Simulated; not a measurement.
# NbTe (P-6m2): a series of runs, part 2 of 2

**3. Relaxation of cell and atoms, PBEsol+D4**

Input file input.yaml:

```yaml
crystal:
  lattice:
    - [3.7029743866, 0.0, 0.0]
    - [-1.8514871933, 3.2068698884, 0.0]
    - [0.0, 0.0, 3.694211]
  atoms:
    - { symbol: Te, position: [0.6666666667, 0.3333333333, 0.0] }
    - { symbol: Nb, position: [0.0, 0.0, 0.5] }
hamiltonian:
  xc: pbesol
  pseudopotentials: { kind: paw }
  dispersion: d4
kpoints:
  mp_grid: { grid: [8, 8, 7] }
scf:
  occupations: { method: fermi_dirac, width: 0.05 }
output:
  forces: true
  stress: true
  eigenvalues: true
relax:
  f_tol: 0.01
  max_steps: 40
  cell: { stress_tol: 0.05 }
```

Potentials or basis: built-in PAW.

Launch:

```
dft run input.yaml --threads 2 --pin off --max-ram 5632MiB --backend cpu --events-out ev --progress --plain --runs-dir out
```

Log:

```text
Warning: RAYON_NUM_THREADS=2 ignored (pool sized by the plan → 2); use --threads N
Engine: dft, aarch64-unknown-linux-gnu
Pseudopotentials: kind: paw
Pseudopotential: Te, paw, valence charge 16, recommended cutoff 420 eV (normal), Te.paw
Pseudopotential: Nb, paw, valence charge 13, recommended cutoff 420 eV (normal), Nb.paw
Functional definition: PBEsol
  exchange = pbesol_x
  correlation = pbesol_c
Crystal: 2 atoms, lattice volume = 43.869 Å³
Basis set: ecut = 420 eV, 865 PW (Γ), exchange–correlation on 50×50×50 points (8 copies of the dense FFT grid, shifted against one another)
Bands: 19, of which v1, the nominal top of the filled ones, is band 15 counted from 1 (14 counted from 0)
Symmetry: 12 space group operations
Space group: P-6m2 (ITA 187), of the structure as read, at distance tolerance 3.5e-5 Å
k-points: 40 of 448 (time reversal used)
Non-local potential: Te, projectors of the file, l = 0: 2, l = 1: 2, l = 2: 2, l = 3: 2
Non-local potential: Nb, projectors of the file, l = 0: 3, l = 1: 2, l = 2: 2, l = 3: 1
PAW form: soft (Blöchl's): semilocal exchange-correlation on the pseudo side does not see the compensation charge
PAW frozen core: Te, regenerated for the run's functional, and the local potential with it (the file was generated under x = pbe(κ = 0.804, μ = 0.2195149727645171), c = pbe(β = 0.06672455060314922))
PAW frozen core: Nb, regenerated for the run's functional, and the local potential with it (the file was generated under x = pbe(κ = 0.804, μ = 0.2195149727645171), c = pbe(β = 0.06672455060314922))
PAW one-centre angular grid: Te, 590 points (default); XC on 64 Gauss nodes
PAW one-centre angular grid: Nb, 590 points (default); XC on 64 Gauss nodes
Initial density: superposition of atomic densities (neutral atoms: chi_scale 0, normalization atom), corrected by the library's trained network
Initial wavefunctions: pseudopotential atomic-orbital guess
Functional: x = pbesol(κ = 0.804, μ = 0.12345679012345678), c = pbesol(β = 0.046)
SCF iter   1: F=—  HF=-11397.917974 eV  |F-HF|=—  |Δ(HF+E_count)|=         —  Δρ=7.33e-3  dr2=1.12e-2  ethr=1.77e-3  ⟨swp⟩=6.0  Hψ=3929  notcnv=0
preconditioner: auto → none  [metal: Δε(μ)=0.062 eV  Ē_g=7.578 eV  σ=0.050 eV  W_gap=0.28  n_scr=8 (ndim 8)  ℏωp=18.6 eV  f_vac=0.000  D(μ)=1.34/eV (n_scr^D=8)  sad-step TF]
SCF iter   2: F=—  HF=-11397.916693 eV  |F-HF|=—  |Δ(HF+E_count)|=   1.28e-3  Δρ=4.33e-3  dr2=4.57e-3  ethr=3.86e-5  ⟨swp⟩=1.3  Hψ=1102  notcnv=0
SCF iter   3: F=—  HF=-11397.916208 eV  |F-HF|=—  |Δ(HF+E_count)|=   4.85e-4  Δρ=2.92e-4  dr2=1.98e-5  ethr=1.57e-5  ⟨swp⟩=2.2  Hψ=1027  notcnv=0
SCF iter   4: F=—  HF=-11397.916191 eV  |F-HF|=—  |Δ(HF+E_count)|=   1.76e-5  Δρ=7.40e-5  dr2=2.90e-6  ethr=6.81e-8  ⟨swp⟩=2.0  Hψ=1348  notcnv=0
iter 5 did not close the SCF: its close was put off for the readings that it lacked (scf_convergence_deferred on its scf_iter line)
SCF iter   5: F=-11397.916190 eV  HF=-11397.916190 eV  |F-HF|=7.61e-9  |Δ(HF+E_count)|=   4.84e-7  Δρ=1.29e-5  dr2=3.44e-8  ethr=1.00e-8  ⟨swp⟩=2.8  Hψ=1324  notcnv=0
SCF iter   6: F=-11397.916190 eV  HF=-11397.916190 eV  |F-HF|=2.53e-10  |Δ(HF+E_count)|=   3.95e-9  Δρ=2.75e-6  dr2=1.16e-9  ethr=1.19e-10  ⟨swp⟩=3.5  Hψ=3164  notcnv=0
SCF 1 converged in 6 iterations: F = -11397.916190 eV  dr2 = 1.16e-9
relax step   1: F+E_penalty+E_count = -11397.91619016 eV  Δ(F+E_penalty+E_count) = +0.000e0 eV  max|allowed force component| = 3.238e-17 eV/Å  Δτ_max = 0.0000 Å  P = -7.158 GPa  Ω = 43.869 Å³  (6 SCF iters, dr2 threshold 1.00e-7 eV, accepted)
Crystal: 2 atoms, lattice volume = 38.229 Å³
Basis set: ecut = 420 eV, 761 PW (Γ), exchange–correlation on 50×50×50 points (8 copies of the dense FFT grid, shifted against one another)
Initial density: handed on by an earlier stage of this run
Initial wavefunctions: those handed on with the density
iter 1 solved again at ethr=1.33e-4 eV; its pass at ethr=3.10e-3 eV (dr2=3.86e-2 eV) is discarded
SCF iter   1: F=—  HF=-11397.871308 eV  |F-HF|=—  |Δ(HF+E_count)|=         —  Δρ=7.57e-3  dr2=3.94e-2  ethr=1.33e-4  ⟨swp⟩=1.1  Hψ=4442  notcnv=0
preconditioner: auto → none  [metal: Δε(μ)=0.100 eV  Ē_g=8.434 eV  σ=0.050 eV  W_gap=0.42  n_scr=8 (ndim 8)  ℏωp=19.9 eV  f_vac=0.000  D(μ)=1.05/eV (n_scr^D=8)]
SCF iter   2: F=—  HF=-11397.862103 eV  |F-HF|=—  |Δ(HF+E_count)|=   9.20e-3  Δρ=2.49e-3  dr2=3.29e-3  ethr=1.33e-4  ⟨swp⟩=2.0  Hψ=1070  notcnv=0
[... 51 lines left out ...]
preconditioner: auto → none  [metal: Δε(μ)=0.105 eV  Ē_g=7.957 eV  σ=0.050 eV  W_gap=0.47  n_scr=8 (ndim 8)  ℏωp=19.2 eV  f_vac=0.000  D(μ)=1.09/eV (n_scr^D=8)]
SCF iter   2: F=—  HF=-11397.977627 eV  |F-HF|=—  |Δ(HF+E_count)|=   1.33e-5  Δρ=3.19e-5  dr2=5.49e-8  ethr=8.73e-10  ⟨swp⟩=2.0  Hψ=1250  notcnv=0
SCF iter   3: F=—  HF=-11397.977627 eV  |F-HF|=—  |Δ(HF+E_count)|=   4.73e-8  Δρ=4.98e-6  dr2=1.58e-9  ethr=1.89e-10  ⟨swp⟩=2.1  Hψ=1280  notcnv=0
SCF iter   4: F=—  HF=-11397.977627 eV  |F-HF|=—  |Δ(HF+E_count)|=   2.03e-9  Δρ=7.81e-7  dr2=8.56e-11  ethr=5.46e-12  ⟨swp⟩=2.1  Hψ=1347  notcnv=0
iter 5 did not close the SCF: its close was put off for the readings that it lacked (scf_convergence_deferred on its scf_iter line)
SCF iter   5: F=-11397.977627 eV  HF=-11397.977627 eV  |F-HF|=5.46e-12  |Δ(HF+E_count)|=  3.64e-11  Δρ=7.29e-8  dr2=2.54e-12  ethr=1.00e-12  ⟨swp⟩=1.0  Hψ=761  notcnv=0
SCF iter   6: F=-11397.977627 eV  HF=-11397.977627 eV  |F-HF|=3.64e-12  |Δ(HF+E_count)|=  1.82e-12  Δρ=1.24e-8  dr2=4.71e-14  ethr=1.00e-12  ⟨swp⟩=4.1  Hψ=3100  notcnv=0
SCF 6 converged in 6 iterations: F = -11397.977627 eV  dr2 = 4.71e-14
relax step   6: F+E_penalty+E_count = -11397.97762745 eV  Δ(F+E_penalty+E_count) = +4.984e-4 eV  max|allowed force component| = 3.238e-17 eV/Å  Δτ_max = 0.0000 Å  P = +0.004 GPa  Ω = 41.264 Å³  stress off target by 2.74e-2 GPa  SCF on the basis re-selected at this cell (its energy is not comparable with the rows above)  (6 SCF iters)
basis re-selected at this cell: Δ(F+E_penalty+E_count) = +4.984e-4 eV, ΔP = +0.002 GPa vs the last step (what re-selecting the basis moved, of the pressure what is left beyond the Pulay correction that the steps carried, after the strain that the cell walked since its last selection, with what the two solves' SCF thresholds leave and, on support functions, any second-order correction that the steps lacked; it is no measure of the basis error at this ecutwfc). This SCF's stress stands 2.74e-2 GPa from its target on what of the cell is left free (relax.cell.stress_tol is 5.00e-2 GPa) and its largest allowed force component is 3.24e-17 eV/Å (relax.f_tol is 1.00e-2 eV/Å): within both
SCF converged after 6 iterations
Free energy (F): -11397.977627 eV
Harris-Foulkes:  -11397.977627 eV  (|F-HF|=3.64e-12)
Internal energy: -11397.968319 eV  (E = F + TS)
E sigma→0 (E₀):  -11397.972973 eV
Entropy (-TS):   -0.009309 eV (-4.654 meV/atom)
Fermi energy:    16.963321 eV
--- Per-component energies (eV) ---
  E_band       = -249.398456
  E_kinetic    = 579.207183
  E_local      = -1637.399096  (includes V_loc(G=0)·N_el)
  E_nonlocal   = -183.969085
  E_hartree    = 901.427703
  E_xc         = -299.205975
  E_vxc        = -318.665106  (∫ρ·V_xc dr)
  E_paw        = -7604.421886  (= ΣΔE_a)
  E_vpaw       = -491.427553  (= ΣTr[D̂ρ^β])
  E_aug_tail   = -0.000204  (compensation charges beyond the density's cutoff)
  E_ewald      = -3153.582343
  E_disp       = -0.588139  (pairwise vdW)
  E_core_change = 0.563524  (= ΣΔE_core)
  E_smearing   = -0.009309  (= −TS)
  E_closure    = -0.000000  (closes the sum)
  Σ components = -11397.977627   (vs F -11397.977627, Δ=0.00e0)
--- Forces (eV/Å), atoms counted from 1 ---
  atom   1  Te     0.00000000     0.00000000     0.00000000
  atom   2  Nb     0.00000000     0.00000000     0.00000000
  max |Σ_I F_I| component: 1.94e-16 eV/Å
--- Stress (GPa, compression-positive) ---
       -0.007405       0.000000      -0.000000
        0.000000      -0.007405      -0.000000
       -0.000000      -0.000000       0.027363
  P = ⅓ Tr σ = 0.0042 GPa (0.042 kbar)
--- Band table (eV; the first three rows and the last of 40) ---
  k-point 0: bands = ["-38.4488", "-21.1412", "-21.1412", "-21.1292", "-21.1292", "-21.1285", "-14.7154", "-14.4757", "-14.4757", "2.2792", "13.6477", "13.7624", "13.7624", "14.4368", "17.0926", "17.0926", "19.6365", "19.6365", "20.2388"]
  k-point 1: bands = ["-38.4476", "-21.1408", "-21.1408", "-21.1306", "-21.1306", "-21.1257", "-14.7416", "-14.4731", "-14.4731", "2.4963", "12.3378", "13.8848", "13.8848", "15.2350", "16.6429", "16.6429", "19.8838", "19.8838", "20.7131"]
  k-point 2: bands = ["-38.4450", "-21.1399", "-21.1399", "-21.1339", "-21.1339", "-21.1196", "-14.7998", "-14.4673", "-14.4673", "3.0602", "10.5365", "14.1585", "14.1585", "16.0551", "16.0551", "16.2947", "19.5793", "19.5793", "21.5020"]
  k-point 39: bands = ["-38.4297", "-21.1466", "-21.1374", "-21.1326", "-21.1261", "-21.1050", "-14.7791", "-14.6078", "-14.5442", "4.6192", "10.3915", "11.0680", "12.2076", "15.5934", "18.1447", "18.8524", "19.4108", "19.6411", "20.6130"]
--- Relaxed structure (5 steps of the walk, 4 accepted, 1 SCFs on fresh bases) ---
  F+E_penalty+E_count = -11397.97762745 eV   max|allowed force component| = 3.238e-17 eV/Å   (the final SCF, on the basis selected at the relaxed cell)
  cell:  # Å, volume = 41.2639 Å³
    - [3.6060453333845377, 0.0, 0.0]
    - [-1.8030226666922688, 3.1229268659093345, 0.0]
    - [0.0, 0.0, 3.6641821415853832]
  atoms:
    - { symbol: Te, position: [0.6666666666666666, 0.3333333333333333, 0.0] }
    - { symbol: Nb, position: [-2.7755575615628914e-17, -3.8436082763268754e-33, 0.5] }
```

It took 9.4 s on 2 threads of Arm Neoverse V2, shared host; peak memory 0.35 GiB.

Results:

```yaml
Free_energy: -11397.9776 eV
Relaxed_volume: 20.63 Å³/atom
Relaxed_cell: a = 3.606 Å, b = 3.606 Å, c = 3.664 Å, α = 90.00°, β = 90.00°, γ = 120.00°
Space_group_after_relaxing_to_0.05_Å: P-6m2 (No. 187)
Energy_gained_by_relaxing: 30.7 meV/atom
Ionic_steps: 5
Pressure_after_relaxing: 0.0 GPa
Band_gap_on_the_k_mesh: none (metal or under the smearing width)
```

The path:
| step | energy change (eV) | largest force (eV/Å) | volume (Å³) |
| --- | --- | --- | --- |
| 1 | 0.0000 | 0.0000 | 43.87 |
| 2 | -0.0601 | 0.0000 | 41.65 |
| 3 | -0.0619 | 0.0000 | 41.21 |
| 4 | -0.0619 | 0.0000 | 41.26 |
| 5 | -0.0614 | 0.0000 | 41.26 |

Final structure:
```yaml
crystal:
  lattice:
    - [3.60605, 0.00000, 0.00000]
    - [-1.80302, 3.12293, 0.00000]
    - [0.00000, 0.00000, 3.66418]
  atoms:
    - { symbol: Te, position: [0.66667, 0.33333, 0.00000] }
    - { symbol: Nb, position: [0.00000, 0.00000, 0.50000] }
```

Caveat: the plane-wave basis is chosen anew once the cell has moved, so the energies of steps on either side of that aren't comparable; pairwise dispersion overbinds metals, which lowers pressure and volume; the PAW data sets come from PBE, with cores solved anew for the run's functional, which leaves a small shift of forces and pressure.

**4. Relaxation of cell and atoms, RPBE+D3(BJ)**

Changes to input.yaml since step 3:

```diff
@@ -9,5 +9,5 @@
 hamiltonian:
-  xc: pbesol
+  xc: rpbe
   pseudopotentials: { kind: paw }
-  dispersion: d4
+  dispersion: d3bj
 kpoints:
```

Launch:

```
dft run input.yaml --threads 2 --pin off --max-ram 5632MiB --backend cpu --events-out ev --progress --plain --runs-dir out
```

Wall time 13 s (2 threads of Arm Neoverse V2, shared host); peak memory 0.35 GiB.

The run converged. Its results:

| Quantity | Value |
| --- | --- |
| Free energy | -11556.3001 eV |
| Relaxed volume | 16.62 Å³/atom |
| Relaxed cell | a = 3.111 Å, b = 3.111 Å, c = 3.967 Å, α = 90.00°, β = 90.00°, γ = 120.00° |
| Space group after relaxing (to 0.05 Å) | P-6m2 (No. 187) |
| Energy gained by relaxing | 676.7 meV/atom |
| Ionic steps | 9 |
| Pressure after relaxing | 0.0 GPa |
| Band gap on the k mesh | none (metal or under the smearing width) |

Step by step:
```
step  energy change (eV)  largest force (eV/Å)  volume (Å³)
   1              0.0000                0.0000        43.87
   2             -0.8819                0.0000        37.87
   3             -1.1363                0.0000        34.40
   4             -1.2609                0.0000        33.65
   5             -1.3518                0.0000        33.18
   6             -1.3533                0.0000        33.48
   7             -1.3548                0.0000        33.24
   8             -1.3548                0.0000        33.25
   9             -1.3533                0.0000        33.25
```

Final structure:
```
CELL_PARAMETERS angstrom
3.11089 0.00000 0.00000
-1.55544 2.69411 0.00000
0.00000 0.00000 3.96707
ATOMIC_POSITIONS crystal
Te 0.66667 0.33333 0.00000
Nb 0.00000 0.00000 0.50000
```

Levels at points of the mesh, in eV from the Fermi level:
```tsv
k point	band 12	band 13	band 14	band 15	band 16	band 17
(0.00, 0.00, 0.00)	-4.33	-1.74	-1.74	0.90	0.90	4.47
(0.00, -0.50, 0.00)	-5.85	-3.59	-0.92	0.07	2.73	3.40
```

Caveat: the volume moved by over 15 %; the plane-wave basis is chosen anew once the cell has moved, so the energies of steps on either side of that aren't comparable; pairwise dispersion overbinds metals, which lowers pressure and volume; the PAW data sets come from PBE, with cores solved anew for the run's functional, which leaves a small shift of forces and pressure.

**5. Summary**

| level | gap on the mesh (eV) | pressure (GPa) | relaxed volume (Å³/atom) |
| --- | --- | --- | --- |
| PBEsol+D3(BJ) | none | 0.0 | 20.15 |
| PBEsol+D4 | none | 0.0 | 20.63 |
| RPBE+D3(BJ) | none | 0.0 | 16.62 |

Alike in all rows: task relaxation of cell and atoms; potentials or basis built-in PAW; no spin polarisation; cell relaxed; k mesh 8 × 8 × 7; cutoff (eV) 420; smearing fermi-dirac 0.05 eV.

Caveats: the plane-wave basis is chosen anew once the cell has moved, so the energies of steps on either side of that aren't comparable; pairwise dispersion overbinds metals, which lowers pressure and volume; the PAW data sets come from PBE, with cores solved anew for the run's functional, which leaves a small shift of forces and pressure; the volume moved by over 15 % (some runs).

Absolute energies hang on the potentials; compare differences alone.
